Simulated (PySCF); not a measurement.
# SnSb: changing the method

Aim: see what other levels and later steps give for SnSb.

Method: method and basis as typed in the scripts; program: PySCF 2.14.0.

2 further runs of the same task are left out: 2 that didn't finish.

## Step 1: Starting geometry

SnSb: 2 atoms, charge 0, spin multiplicity 2.

Bond lengths: Sn1–Sb2 2.715 Å.

## Step 2: Base script

input.py

```python
from pyscf import gto, dft

mol = gto.M(
    atom='Sn 0 0 0; Sb 0 0 2.715',
    basis='sto-3g',
    charge=0,
    spin=1,
    verbose=4,
)
mf = dft.UKS(mol, xc='mn15l')
mf.kernel()
mf.dip_moment()
print('orbital energies (hartree):', [e[max(0, n-3):n+3].round(4) for e, n in zip(mf.mo_energy, mol.nelec)])
```

The run is started by

```sh
OMP_NUM_THREADS=1 python input.py
```

The program printed:

```text
PySCF version 2.14.0

[INPUT] verbose = 4
[INPUT] num. atoms = 2
[INPUT] num. electrons = 101
[INPUT] charge = 0
[INPUT] spin (= nelec alpha-beta = 2S) = 1
[INPUT] symmetry False subgroup None
[INPUT] Mole.unit = angstrom
[INPUT] Symbol           X                Y                Z      unit          X                Y                Z       unit  Magmom
[INPUT]  1 Sn     0.000000000000   0.000000000000   0.000000000000 AA    0.000000000000   0.000000000000   0.000000000000 Bohr   0.0
[INPUT]  2 Sb     0.000000000000   0.000000000000   2.715000000000 AA    0.000000000000   0.000000000000   5.130606428194 Bohr   0.0

nuclear repulsion = 497.017269924862
number of shells = 22
number of NR pGTOs = 162
number of NR cGTOs = 54
basis = sto-3g
ecp = {}

******** <class 'pyscf.dft.uks.UKS'> ********
method = UKS
initial guess = minao
damping factor = 0
level_shift factor = 0
DIIS = <class 'pyscf.scf.diis.CDIIS'>
diis_start_cycle = 1
diis_space = 8
diis_damp = 0
SCF conv_tol = 1e-09
SCF conv_tol_grad = None
SCF max_cycles = 50
direct_scf = True
direct_scf_tol = 1e-13
number electrons alpha = 51  beta = 50
XC library pyscf.dft.libxc version 7.0.0
    S. Lehtola, C. Steigemann, M. J.T. Oliveira, and M. A.L. Marques.,  SoftwareX 7, 1–5 (2018)
XC functionals = mn15l
    H. S. Yu, X. He, and D. G. Truhlar.,  J. Chem. Theory Comput. 12, 1280-1293 (2016)
    H. S. Yu, X. He, and D. G. Truhlar.,  J. Chem. Theory Comput. 12, 1280-1293 (2016)
radial grids:
    Treutler-Ahlrichs [JCP 102, 346 (1995); DOI:10.1063/1.469408] (M4) radial grids

becke partition: Becke, JCP 88, 2547 (1988); DOI:10.1063/1.454033
pruning grids: <function nwchem_prune>
grids dens level: 3
symmetrized grids: False
atomic radii adjust function: <function treutler_atomic_radii_adjust>
small_rho_cutoff = 0
Set gradient conv threshold to 3.16228e-05
tot grids = 43920
init E= -12177.4137567741
[... the frontier-level lines of each cycle are left out ...]

cycle= 1 E= -12211.6330508983  delta_E= -34.2  |g|= 0.239  |ddm|= 1.77
cycle= 2 E= -12210.5907648155  delta_E= 1.04  |g|= 0.803  |ddm|= 2.65
cycle= 3 E= -12211.6732412104  delta_E= -1.08  |g|= 0.0918  |ddm|= 2.54
cycle= 4 E= -12211.6842277542  delta_E= -0.011  |g|= 0.0374  |ddm|= 0.375
cycle= 5 E= -12211.6861741473  delta_E= -0.00195  |g|= 0.00413  |ddm|= 0.0951
cycle= 6 E= -12211.6862358658  delta_E= -6.17e-05  |g|= 0.00124  |ddm|= 0.03
cycle= 7 E= -12211.686271853  delta_E= -3.6e-05  |g|= 0.000754  |ddm|= 0.0408
cycle= 8 E= -12211.686280996  delta_E= -9.14e-06  |g|= 0.000373  |ddm|= 0.0334
cycle= 9 E= -12211.6862812009  delta_E= -2.05e-07  |g|= 6.15e-05  |ddm|= 0.00197
cycle= 10 E= -12211.6862812076  delta_E= -6.61e-09  |g|= 2.5e-06  |ddm|= 0.000442
cycle= 11 E= -12211.6862812077  delta_E= -1.27e-10  |g|= 1.03e-06  |ddm|= 0.000114
Extra cycle  E= -12211.6862812078  delta_E= -1.49e-10  |g|= 1.61e-06  |ddm|= 0.000105
converged SCF energy = -12211.6862812078  <S^2> = 0.79570778  2S+1 = 2.0451971
Dipole moment(X, Y, Z, Debye):  0.00000, -0.00000, -2.07532
orbital energies (hartree): [array([-0.0756, -0.0657, -0.0594,  0.03  ,  0.0477,  0.2317]), array([-0.1635, -0.0548, -0.0408, -0.027 ,  0.052 ,  0.0662])]
```

Wall time 9.9 s (1 thread of Arm Neoverse N1, shared host); peak memory 0.24 GiB.

It gives: E(SCF) = -12211.686281 Eh, 11 cycles, ⟨S²⟩ = 0.796, μ = 2.08 D.

No relativity is included for the heavy element. The bond length is a typed value, not an optimised one.

## Step 3: Population analysis

Run 1 changes step after the SCF: none → analyze.

input.py: that of step 2 with these lines changed.

```diff
@@ -11,3 +11,3 @@
 mf.kernel()
-mf.dip_moment()
+mf.analyze()
 print('orbital energies (hartree):', [e[max(0, n-3):n+3].round(4) for e, n in zip(mf.mo_energy, mol.nelec)])
```

The run is started by

```sh
OMP_NUM_THREADS=1 python input.py
```

The program printed:

```text
[... 51 set-up lines left out, the same as in an earlier log ...]
init E= -12177.4137567741
[... the frontier-level lines of each cycle are left out ...]

cycle= 1 E= -12211.6330508983  delta_E= -34.2  |g|= 0.239  |ddm|= 1.77
cycle= 2 E= -12210.5907648155  delta_E= 1.04  |g|= 0.803  |ddm|= 2.65
cycle= 3 E= -12211.6732412104  delta_E= -1.08  |g|= 0.0918  |ddm|= 2.54
cycle= 4 E= -12211.6842277542  delta_E= -0.011  |g|= 0.0374  |ddm|= 0.375
cycle= 5 E= -12211.6861741473  delta_E= -0.00195  |g|= 0.00413  |ddm|= 0.0951
cycle= 6 E= -12211.6862358658  delta_E= -6.17e-05  |g|= 0.00124  |ddm|= 0.03
cycle= 7 E= -12211.686271853  delta_E= -3.6e-05  |g|= 0.000754  |ddm|= 0.0408
cycle= 8 E= -12211.686280996  delta_E= -9.14e-06  |g|= 0.000373  |ddm|= 0.0334
cycle= 9 E= -12211.6862812009  delta_E= -2.05e-07  |g|= 6.15e-05  |ddm|= 0.00197
cycle= 10 E= -12211.6862812076  delta_E= -6.61e-09  |g|= 2.5e-06  |ddm|= 0.000442
cycle= 11 E= -12211.6862812077  delta_E= -1.27e-10  |g|= 1.03e-06  |ddm|= 0.000114
Extra cycle  E= -12211.6862812078  delta_E= -1.49e-10  |g|= 1.61e-06  |ddm|= 0.000105
converged SCF energy = -12211.6862812078  <S^2> = 0.79570778  2S+1 = 2.0451971
**** SCF Summaries ****
Total Energy =                      -12211.686281207832508
Nuclear Repulsion Energy =             497.017269924861978
One-electron Energy =               -17881.624347494122048
Two-electron Energy =                 5172.920796361428984
Two-electron Coulomb Energy =         5493.956833772794198
DFT Exchange-Correlation Energy =     -321.036037411365385
**** MO energy ****
                             alpha | beta                alpha | beta
MO #1   energy= -1060.43686028912  | -1060.43631773847  occ= 1 | 1
MO #2   energy= -1016.8182201504   | -1016.81822999082  occ= 1 | 1
MO #3   energy= -155.38817882074   | -155.387425987847  occ= 1 | 1
MO #4   energy= -148.720789170483  | -148.719785416592  occ= 1 | 1
MO #5   energy= -148.720177899394  | -148.719565062267  occ= 1 | 1
MO #6   energy= -148.719734597579  | -148.71901970425   occ= 1 | 1
MO #7   energy= -147.854362414878  | -147.854369689507  occ= 1 | 1
MO #8   energy= -141.336910965051  | -141.33678910826   occ= 1 | 1
MO #9   energy= -141.336026898362  | -141.336103906695  occ= 1 | 1
MO #10  energy= -141.335996665382  | -141.336060902359  occ= 1 | 1
MO #11  energy= -28.693805997558   | -28.6936857736587  occ= 1 | 1
MO #12  energy= -26.8481751571355  | -26.8481597173142  occ= 1 | 1
MO #13  energy= -26.3389247785819  | -26.3388745517015  occ= 1 | 1
MO #14  energy= -26.336325227822   | -26.3360078878181  occ= 1 | 1
MO #15  energy= -26.3356003124693  | -26.3353472226012  occ= 1 | 1
MO #16  energy= -24.4931273533416  | -24.4932063141633  occ= 1 | 1
MO #17  energy= -24.4902280402803  | -24.4901426070473  occ= 1 | 1
MO #18  energy= -24.4882213812997  | -24.488186820063   occ= 1 | 1
MO #19  energy= -18.2770795513249  | -18.2765836614955  occ= 1 | 1
MO #20  energy= -18.2763609604033  | -18.2758963181559  occ= 1 | 1
MO #21  energy= -18.2762189511753  | -18.2757338792294  occ= 1 | 1
MO #22  energy= -18.2743149835543  | -18.2738916736346  occ= 1 | 1
MO #23  energy= -18.274136096208   | -18.2737155967538  occ= 1 | 1
MO #24  energy= -16.6776898440671  | -16.6776595602044  occ= 1 | 1
MO #25  energy= -16.6773248976004  | -16.6773124231406  occ= 1 | 1
MO #26  energy= -16.6756797325829  | -16.6756537731986  occ= 1 | 1
MO #27  energy= -16.673934413858   | -16.6739357048738  occ= 1 | 1
MO #28  energy= -16.6737297736097  | -16.6737403964184  occ= 1 | 1
MO #29  energy= -4.37828099879012  | -4.37881384170553  occ= 1 | 1
MO #30  energy= -3.89138472276027  | -3.8913399795663   occ= 1 | 1
MO #31  energy= -3.26764235407766  | -3.26772431515906  occ= 1 | 1
MO #32  energy= -3.25757107372568  | -3.25753526469534  occ= 1 | 1
MO #33  energy= -3.25537780914309  | -3.25547075204607  occ= 1 | 1
MO #34  energy= -2.82322251679593  | -2.82311711946803  occ= 1 | 1
MO #35  energy= -2.81271118916119  | -2.81281794401531  occ= 1 | 1
MO #36  energy= -2.80533686644588  | -2.80533346919071  occ= 1 | 1
MO #37  energy= -0.692346578689201 | -0.691371890537632 occ= 1 | 1
MO #38  energy= -0.68844938358535  | -0.687778615232155 occ= 1 | 1
MO #39  energy= -0.686858541376003 | -0.686075514684552 occ= 1 | 1
MO #40  energy= -0.68246718611221  | -0.682064307396156 occ= 1 | 1
MO #41  energy= -0.679831514027979 | -0.679520984860695 occ= 1 | 1
MO #42  energy= -0.403719305901913 | -0.40067961548443  occ= 1 | 1
MO #43  energy= -0.39522061235303  | -0.395226148068876 occ= 1 | 1
MO #44  energy= -0.393645066358681 | -0.392755973619151 occ= 1 | 1
MO #45  energy= -0.390617018987173 | -0.390364169622027 occ= 1 | 1
MO #46  energy= -0.383170247944042 | -0.383366757296447 occ= 1 | 1
MO #47  energy= -0.325180667180535 | -0.306103670250787 occ= 1 | 1
MO #48  energy= -0.181136036959824 | -0.163481424752452 occ= 1 | 1
MO #49  energy= -0.0756184986268909 | -0.0547902269693091 occ= 1 | 1
MO #50  energy= -0.0657260218170455 | -0.0407608252742847 occ= 1 | 1
MO #51  energy= -0.0593502303243349 | -0.0269755156386832 occ= 1 | 0
MO #52  energy= 0.0300021348316311 | 0.05196549160421   occ= 0 | 0
MO #53  energy= 0.047691367064522  | 0.0662461183005857 occ= 0 | 0
MO #54  energy= 0.231658105675389  | 0.251792312018205  occ= 0 | 0

To work with the spin densities directly, `use mulliken_meta_spin()` only printing them here.

 ** Mulliken spin pop alpha/beta on meta-lowdin orthogonal AOs **
 ** Mulliken Spin Density (per AO)  **
spin_pop of  0 Sn 1s        0.00000
spin_pop of  0 Sn 2s        0.00000
spin_pop of  0 Sn 3s        0.00000
spin_pop of  0 Sn 4s        0.00000
spin_pop of  0 Sn 5s        0.00410
spin_pop of  0 Sn 2px      -0.00000
spin_pop of  0 Sn 2py       0.00000
spin_pop of  0 Sn 2pz      -0.00000
spin_pop of  0 Sn 3px      -0.00000
spin_pop of  0 Sn 3py       0.00000
spin_pop of  0 Sn 3pz      -0.00000
spin_pop of  0 Sn 4px      -0.00026
spin_pop of  0 Sn 4py       0.00031
spin_pop of  0 Sn 4pz      -0.00006
spin_pop of  0 Sn 5px      -0.19783
spin_pop of  0 Sn 5py       0.23893
spin_pop of  0 Sn 5pz      -0.04158
spin_pop of  0 Sn 3dxy      0.00000
spin_pop of  0 Sn 3dyz      0.00000
spin_pop of  0 Sn 3dz^2     0.00000
spin_pop of  0 Sn 3dxz      0.00000
spin_pop of  0 Sn 3dx2-y2    0.00000
spin_pop of  0 Sn 4dxy      0.00000
spin_pop of  0 Sn 4dyz      0.00090
spin_pop of  0 Sn 4dz^2    -0.00000
spin_pop of  0 Sn 4dxz      0.00018
spin_pop of  0 Sn 4dx2-y2    0.00000
spin_pop of  1 Sb 1s        0.00000
spin_pop of  1 Sb 2s        0.00000
spin_pop of  1 Sb 3s        0.00000
spin_pop of  1 Sb 4s        0.00000
spin_pop of  1 Sb 5s        0.00781
spin_pop of  1 Sb 2px       0.00000
spin_pop of  1 Sb 2py       0.00000
spin_pop of  1 Sb 2pz       0.00000
spin_pop of  1 Sb 3px       0.00001
spin_pop of  1 Sb 3py       0.00002
spin_pop of  1 Sb 3pz       0.00000
spin_pop of  1 Sb 4px       0.00019
spin_pop of  1 Sb 4py       0.00073
spin_pop of  1 Sb 4pz       0.00002
spin_pop of  1 Sb 5px       0.20003
spin_pop of  1 Sb 5py       0.75674
spin_pop of  1 Sb 5pz       0.02990
spin_pop of  1 Sb 3dxy     -0.00000
spin_pop of  1 Sb 3dyz      0.00000
spin_pop of  1 Sb 3dz^2    -0.00000
spin_pop of  1 Sb 3dxz     -0.00000
spin_pop of  1 Sb 3dx2-y2   -0.00000
spin_pop of  1 Sb 4dxy     -0.00000
spin_pop of  1 Sb 4dyz      0.00010
spin_pop of  1 Sb 4dz^2    -0.00020
spin_pop of  1 Sb 4dxz     -0.00007
spin_pop of  1 Sb 4dx2-y2   -0.00000
 ** Mulliken Spin Density (per atom)  **
spin density of  0 Sn =      0.00472
spin density of  1 Sb =      0.99528
 ** Mulliken pop alpha/beta on meta-lowdin orthogonal AOs **
 ** Mulliken pop       alpha | beta **
pop of  0 Sn 1s        1.00000 | 1.00000
pop of  0 Sn 2s        1.00000 | 1.00000
pop of  0 Sn 3s        0.99997 | 0.99997
pop of  0 Sn 4s        0.99999 | 0.99999
pop of  0 Sn 5s        0.94836 | 0.94426
pop of  0 Sn 2px       1.00000 | 1.00000
pop of  0 Sn 2py       1.00000 | 1.00000
pop of  0 Sn 2pz       1.00000 | 1.00000
pop of  0 Sn 3px       0.99998 | 0.99998
pop of  0 Sn 3py       0.99998 | 0.99997
pop of  0 Sn 3pz       0.99996 | 0.99997
pop of  0 Sn 4px       0.99899 | 0.99925
pop of  0 Sn 4py       0.99895 | 0.99864
pop of  0 Sn 4pz       0.99945 | 0.99951
pop of  0 Sn 5px       0.25048 | 0.44830
pop of  0 Sn 5py       0.24169 | 0.00276
pop of  0 Sn 5pz       0.48532 | 0.52690
pop of  0 Sn 3dxy      1.00000 | 1.00000
pop of  0 Sn 3dyz      1.00000 | 1.00000
pop of  0 Sn 3dz^2     0.99999 | 0.99999
pop of  0 Sn 3dxz      1.00000 | 1.00000
pop of  0 Sn 3dx2-y2    1.00000 | 1.00000
pop of  0 Sn 4dxy      1.00000 | 1.00000
pop of  0 Sn 4dyz      0.99972 | 0.99882
pop of  0 Sn 4dz^2     0.99344 | 0.99344
pop of  0 Sn 4dxz      0.99971 | 0.99953
pop of  0 Sn 4dx2-y2    1.00000 | 1.00000
pop of  1 Sb 1s        1.00000 | 1.00000
pop of  1 Sb 2s        1.00000 | 1.00000
pop of  1 Sb 3s        0.99998 | 0.99997
pop of  1 Sb 4s        1.00000 | 0.99999
pop of  1 Sb 5s        0.95537 | 0.94756
pop of  1 Sb 2px       1.00000 | 1.00000
pop of  1 Sb 2py       1.00000 | 1.00000
pop of  1 Sb 2pz       1.00000 | 1.00000
pop of  1 Sb 3px       0.99999 | 0.99998
pop of  1 Sb 3py       0.99999 | 0.99997
pop of  1 Sb 3pz       0.99997 | 0.99997
pop of  1 Sb 4px       0.99976 | 0.99957
pop of  1 Sb 4py       0.99975 | 0.99903
pop of  1 Sb 4pz       0.99970 | 0.99968
pop of  1 Sb 5px       0.75134 | 0.55131
pop of  1 Sb 5py       0.76016 | 0.00342
pop of  1 Sb 5pz       0.62138 | 0.59148
pop of  1 Sb 3dxy      1.00000 | 1.00000
pop of  1 Sb 3dyz      1.00000 | 1.00000
pop of  1 Sb 3dz^2     0.99999 | 1.00000
pop of  1 Sb 3dxz      1.00000 | 1.00000
pop of  1 Sb 3dx2-y2    1.00000 | 1.00000
pop of  1 Sb 4dxy      1.00000 | 1.00000
pop of  1 Sb 4dyz      0.99976 | 0.99966
pop of  1 Sb 4dz^2     0.99713 | 0.99733
pop of  1 Sb 4dxz      0.99976 | 0.99982
pop of  1 Sb 4dx2-y2    1.00000 | 1.00000
In total            51.00000 | 50.00000
 ** Mulliken atomic charges   ( Nelec_alpha | Nelec_beta ) **
charge of  0Sn =      0.17276  (    24.91598     24.91126 )
charge of  1Sb =     -0.17276  (    26.08402     25.08874 )
Dipole moment(X, Y, Z, Debye):  0.00000, -0.00000, -2.07532
orbital energies (hartree): [array([-0.0756, -0.0657, -0.0594,  0.03  ,  0.0477,  0.2317]), array([-0.1635, -0.0548, -0.0408, -0.027 ,  0.052 ,  0.0662])]
```

Wall time 11 s (1 thread of Arm Neoverse N1, shared host).

This run: E(SCF) = -12211.686281 Eh (no change), 11 cycles, ⟨S²⟩ = 0.796, μ = 2.08 D.

(Part 1 of 2 ends here.)
